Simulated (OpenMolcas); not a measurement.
# Pt⁵⁺ among point charges: CASSCF and CASPT2 levels and susceptibility, part 2 of 2

How does a field of 6 point charges split the states of Pt⁵⁺, and what χT follows?

OpenMolcas 26.06; ANO-RCC-VTZP, DKH2, active space 5 electrons in 5 orbitals (5d), orbitals: per spin and parity. Surroundings: 6 point charges of -1 e arranged as a trigonal antiprism (D3d), 2.06 Å from the ion, with a polar angle of 58.6° against the regular 54.74°. The steps go on from the part before.

## Step 7: CASPT2: IPEA 0.25, imaginary shift 0.1 (closed shells correlated: 5s 5p)

File a.inp:

```
>>> COPY JOB001 $Project.JobIph
&CASPT2
Multistate=1 1
Frozen=14 16
IPEA=0.25
Imaginary=0.1
MaxIter=60
WThr=0.0 0.3 0.05
PrWF=0.5
NoMix
>>> COPY JOB002 $Project.JobIph
&CASPT2
Multistate=24 1 2 3 4 5 6 7 8 9 10 11 12 13 14 15 16 17 18 19 20 21 22
23 24
NoMult
Frozen=14 16
IPEA=0.25
Imaginary=0.1
MaxIter=60
WThr=0.0 0.3 0.05
PrWF=0.5
NoMix
>>> COPY JOB003 $Project.JobIph
&CASPT2
Multistate=75 1 2 3 4 5 6 7 8 9 10 11 12 13 14 15 16 17 18 19 20 21 22
23 24 25 26 27 28 29 30 31 32 33 34 35 36 37 38 39 40 41 42 43 44 45 46
47 48 49 50 51 52 53 54 55 56 57 58 59 60 61 62 63 64 65 66 67 68 69 70
71 72 73 74 75
NoMult
Frozen=14 16
IPEA=0.25
Imaginary=0.1
MaxIter=60
WThr=0.0 0.3 0.05
PrWF=0.5
NoMix
```

What it wrote:

```text
Orbital specifications:
      -----------------------

      Symmetry species                           1   2
                                                ag  au
      Frozen orbitals                           14  16
      Inactive orbitals                          1   3
      Active orbitals                            5   0
      Secondary orbitals                        22  23
      Deleted orbitals                           0   0
      Number of basis functions                 42  42
Type of calculation                        SS-CASPT2
      Fock operator                              state-specific
      IPEA shift                                 0.25
      Real shift                                 0.00
      Imaginary shift                            0.10
      The input orbitals will be transformed to quasi-canonical
Reference energy:      -18398.0344066312
      E2 (Non-variational):      -0.2873209537
      Shift correction:          -0.0000688911
      E2 (Variational):          -0.2873898448
      Total energy:          -18398.3217964760
      Residual norm:              0.0000000409
      Reference weight:           0.96004
      Contributions to the CASPT2 correlation energy
      Active & Virtual Only:         -0.0522087426
      One Inactive Excited:          -0.1524404515
      Two Inactive Excited:          -0.0826717596
::    CASPT2 Root  1     Total energy: -18398.32179648
Orbital specifications:
      -----------------------

      Symmetry species                           1   2
                                                ag  au
      Frozen orbitals                           14  16
      Inactive orbitals                          1   3
      Active orbitals                            5   0
      Secondary orbitals                        22  23
      Deleted orbitals                           0   0
      Number of basis functions                 42  42
Type of calculation                        SS-CASPT2
      Fock operator                              state-specific
      IPEA shift                                 0.25
      Real shift                                 0.00
      Imaginary shift                            0.10
      The input orbitals will be transformed to quasi-canonical
Reference energy:      -18397.9036499395
      E2 (Non-variational):      -0.3018848324
      Shift correction:          -0.0000864708
      E2 (Variational):          -0.3019713032
      Total energy:          -18398.2056212427
      Residual norm:              0.0000006727
      Reference weight:           0.95636
      Contributions to the CASPT2 correlation energy
      Active & Virtual Only:         -0.0636958264
      One Inactive Excited:          -0.1541932894
      Two Inactive Excited:          -0.0839957167
Reference energy:      -18397.9035353018
      E2 (Non-variational):      -0.3017037011
      Shift correction:          -0.0000860969
      E2 (Variational):          -0.3017897980
      Total energy:          -18398.2053250998
      Residual norm:              0.0000007011
      Reference weight:           0.95647
      Contributions to the CASPT2 correlation energy
      Active & Virtual Only:         -0.0635624493
      One Inactive Excited:          -0.1542742706
      Two Inactive Excited:          -0.0838669812
::    CASPT2 Root  1     Total energy: -18398.20562124
::    CASPT2 Root  2     Total energy: -18398.20532510
::    CASPT2 Root  3     Total energy: -18398.20527862
::    CASPT2 Root  4     Total energy: -18398.20234518
::    CASPT2 Root  5     Total energy: -18398.20207355
::    CASPT2 Root  6     Total energy: -18398.20041670
::    CASPT2 Root  7     Total energy: -18398.20029686
::    CASPT2 Root  8     Total energy: -18398.20042900
::    CASPT2 Root  9     Total energy: -18398.20046496
::    CASPT2 Root 10     Total energy: -18398.17849928
::    CASPT2 Root 11     Total energy: -18398.17842057
::    CASPT2 Root 12     Total energy: -18398.18115307
::    CASPT2 Root 13     Total energy: -18398.17218942
::    CASPT2 Root 14     Total energy: -18398.17949920
::    CASPT2 Root 15     Total energy: -18398.17944475
::    CASPT2 Root 16     Total energy: -18398.17087051
::    CASPT2 Root 17     Total energy: -18398.17078830
::    CASPT2 Root 18     Total energy: -18398.12246959
::    CASPT2 Root 19     Total energy: -18398.12225940
::    CASPT2 Root 20     Total energy: -18398.12047674
::    CASPT2 Root 21     Total energy: -18398.12053798
::    CASPT2 Root 22     Total energy: -18398.11822436
::    CASPT2 Root 23     Total energy: -18398.11560005
::    CASPT2 Root 24     Total energy: -18398.11564253
Orbital specifications:
      -----------------------

      Symmetry species                           1   2
                                                ag  au
      Frozen orbitals                           14  16
      Inactive orbitals                          1   3
      Active orbitals                            5   0
      Secondary orbitals                        22  23
      Deleted orbitals                           0   0
      Number of basis functions                 42  42
Type of calculation                        SS-CASPT2
      Fock operator                              state-specific
      IPEA shift                                 0.25
      Real shift                                 0.00
      Imaginary shift                            0.10
      The input orbitals will be transformed to quasi-canonical
Reference energy:      -18397.8465135484
      E2 (Non-variational):      -0.3032378381
      Shift correction:          -0.0000792499
      E2 (Variational):          -0.3033170880
      Total energy:          -18398.1498306364
      Residual norm:              0.0000003720
      Reference weight:           0.95673
      Contributions to the CASPT2 correlation energy
      Active & Virtual Only:         -0.0631854445
      One Inactive Excited:          -0.1595431326
      Two Inactive Excited:          -0.0805092610
Reference energy:      -18397.8459619198
      E2 (Non-variational):      -0.3034423664
      Shift correction:          -0.0000802710
      E2 (Variational):          -0.3035226374
      Total energy:          -18398.1494845573
      Residual norm:              0.0000003855
      Reference weight:           0.95662
      Contributions to the CASPT2 correlation energy
      Active & Virtual Only:         -0.0632497776
      One Inactive Excited:          -0.1598569781
      Two Inactive Excited:          -0.0803356107
::    CASPT2 Root  1     Total energy: -18398.14983064
::    CASPT2 Root  2     Total energy: -18398.14948456
::    CASPT2 Root  3     Total energy: -18398.14971319
::    CASPT2 Root  4     Total energy: -18398.14754150
::    CASPT2 Root  5     Total energy: -18398.14651038
::    CASPT2 Root  6     Total energy: -18398.14664537
::    CASPT2 Root  7     Total energy: -18398.14583487
::    CASPT2 Root  8     Total energy: -18398.14514785
::    CASPT2 Root  9     Total energy: -18398.14520056
::    CASPT2 Root 10     Total energy: -18398.14413274
::    CASPT2 Root 11     Total energy: -18398.14384918
::    CASPT2 Root 12     Total energy: -18398.14361350
::    CASPT2 Root 13     Total energy: -18398.14237967
::    CASPT2 Root 14     Total energy: -18398.13192186
::    CASPT2 Root 15     Total energy: -18398.13193037
::    CASPT2 Root 16     Total energy: -18398.13206092
::    CASPT2 Root 17     Total energy: -18398.12674898
::    CASPT2 Root 18     Total energy: -18398.12672596
::    CASPT2 Root 19     Total energy: -18398.12022406
::    CASPT2 Root 20     Total energy: -18398.11899008
::    CASPT2 Root 21     Total energy: -18398.11899397
::    CASPT2 Root 22     Total energy: -18398.11598289
::    CASPT2 Root 23     Total energy: -18398.11489033
::    CASPT2 Root 24     Total energy: -18398.11481110
::    CASPT2 Root 25     Total energy: -18398.11464614
::    CASPT2 Root 26     Total energy: -18398.10846335
::    CASPT2 Root 27     Total energy: -18398.10855422
::    CASPT2 Root 28     Total energy: -18398.10703791
::    CASPT2 Root 29     Total energy: -18398.10573466
::    CASPT2 Root 30     Total energy: -18398.10566352
```

This run took 19 s in all on 1 thread, shared host.

SS-CASPT2: lowest energy less the reference's lowest, -0.2874 hartree; reference weights 0.946 to 0.960.

Spin-free states, with their symmetry labels:

```tsv
state	degeneracy	E (cm-1)	free-ion L (%)
6A1	1	0	S (100)
4A2	1	25498	G (83)
4E	2	25568	G (83)
4E	2	26246	G (98)
4A1	1	26629	G (100)
4A1	1	26640	G (99)
4E	2	26652	G (100)
4A1	1	30868	D (97)
4E	2	31237	D (94)
4E	2	31459	P (48)
4A2	1	32835	P (83)
4E	2	33133	D (60)
2A1	1	37742	I (79)
2E	2	37793	I (80)
2A2	1	38245	I (89)
2E	2	38456	I (91)
2A2	1	38619	I (91)
2E	2	38764	I (93)
2A1	1	38993	I (95)
2E	2	39081	I (98)
2A1	1	39377	I (100)
2E	2	41656	D (57)
2A1	1	41673	D (55)
2E	2	42811	D (81)
```

With spin-orbit coupling:

```tsv
E (cm-1)	Degeneracy	Label	2S+1	g
0	2	E1/2	6	0.94 5.23 5.23
89	2	E3/2	6	0.00 0.00 5.73
160	2	E1/2	6	0.48 0.48 8.61
17270	2	E1/2	4	0.31 2.67 2.67
18890	2	E3/2	4	0.00 0.00 2.93
19560	2	E1/2	4	0.38 0.38 3.96
24780	2	E1/2	4	0.92 4.05 4.05
25070	2	E3/2	4	0.00 0.00 3.33
25440	2	E1/2	4	2.35 2.35 2.41
25600	2	E1/2	4	0.84 0.84 3.82
25850	2	E1/2	4	0.56 0.56 6.12
25940	2	E3/2	4	0.00 0.00 5.55
26960	2	E1/2	4	2.53 2.53 2.56
27070	2	E3/2	4	0.00 0.00 2.57
27130	2	E1/2	4	0.07 0.07 6.99
27480	2	E1/2	4	3.12 4.71 4.71
27580	2	E3/2	4	0.00 0.00 0.46
27590	2	E1/2	4	1.70 1.70 3.56
28000	2	E1/2	4	0.26 0.26 1.80
28340	2	E1/2	4	0.27 2.97 2.97
28380	2	E3/2	4	0.00 0.00 4.86
28690	2	E1/2	4	1.19 3.14 3.14
28870	2	E3/2	4	0.00 0.00 1.62
29160	2	E1/2	4	1.38 2.74 2.74
```

Powder χT (cm³ K/mol): 1.80 at 2 K, 1.90 at 5 K, 2.06 at 10 K, 2.37 at 20 K, 3.13 at 50 K, 3.66 at 100 K, 3.83 at 150 K, 3.89 at 200 K, 3.93 at 250 K, 3.95 at 300 K.

## Step 8: The methods side by side

A. CASSCF
B. SS-CASPT2, IPEA 0.25, imaginary shift 0.1 (closed shells correlated: 5s 5p)

```tsv
method	ground state	first gap with spin-orbit (cm-1)	χT at 300 K
A	6A1	84.0	4.05
B	6A1	89.2	3.95
```

## Step 9: Outcome

What follows sums up all 2 parts.

| quantity | value |
| --- | --- |
| method | SS-CASPT2, IPEA 0.25, imaginary shift 0.1 (closed shells correlated: 5s 5p) |
| spin-free ground state | 6A1, 1-fold in its orbital part |
| lowest level | 2-fold E1/2, g = 0.94, 5.23, 5.23 |
| next level | 89.2 cm⁻¹ |
| χT at 300 K | 3.95 cm³ K/mol |
| effective moment at 300 K | 5.62 μB |

Cost by method:

```tsv
method	time of its own steps	time with the reference
A. CASSCF	30 s	30 s
B. SS-CASPT2, IPEA 0.25, imaginary shift 0.1, +5s 5p	19 s	48 s
```

Times are of one thread on a shared host.

In words: The spin-free ground state (6A1) comes to 100 % from free-ion S terms and keeps the highest spin of the shell. χT at 300 K is 3.95, against 4.39 cm³ K/mol for the spin alone, so spin-orbit coupling lowers it. An active space of the d shell alone favours high spin; real ions in strong fields can be low spin. CASPT2 does not keep the components of a term degenerate, and the means are used. The field of point charges can differ much from that of real complexes. With metal d orbitals alone active, the gaps between spin states are rough; where two lie within a few thousand cm-1, their order is open. Point charges carry no covalency, so the field is a model and not that of real ligands.
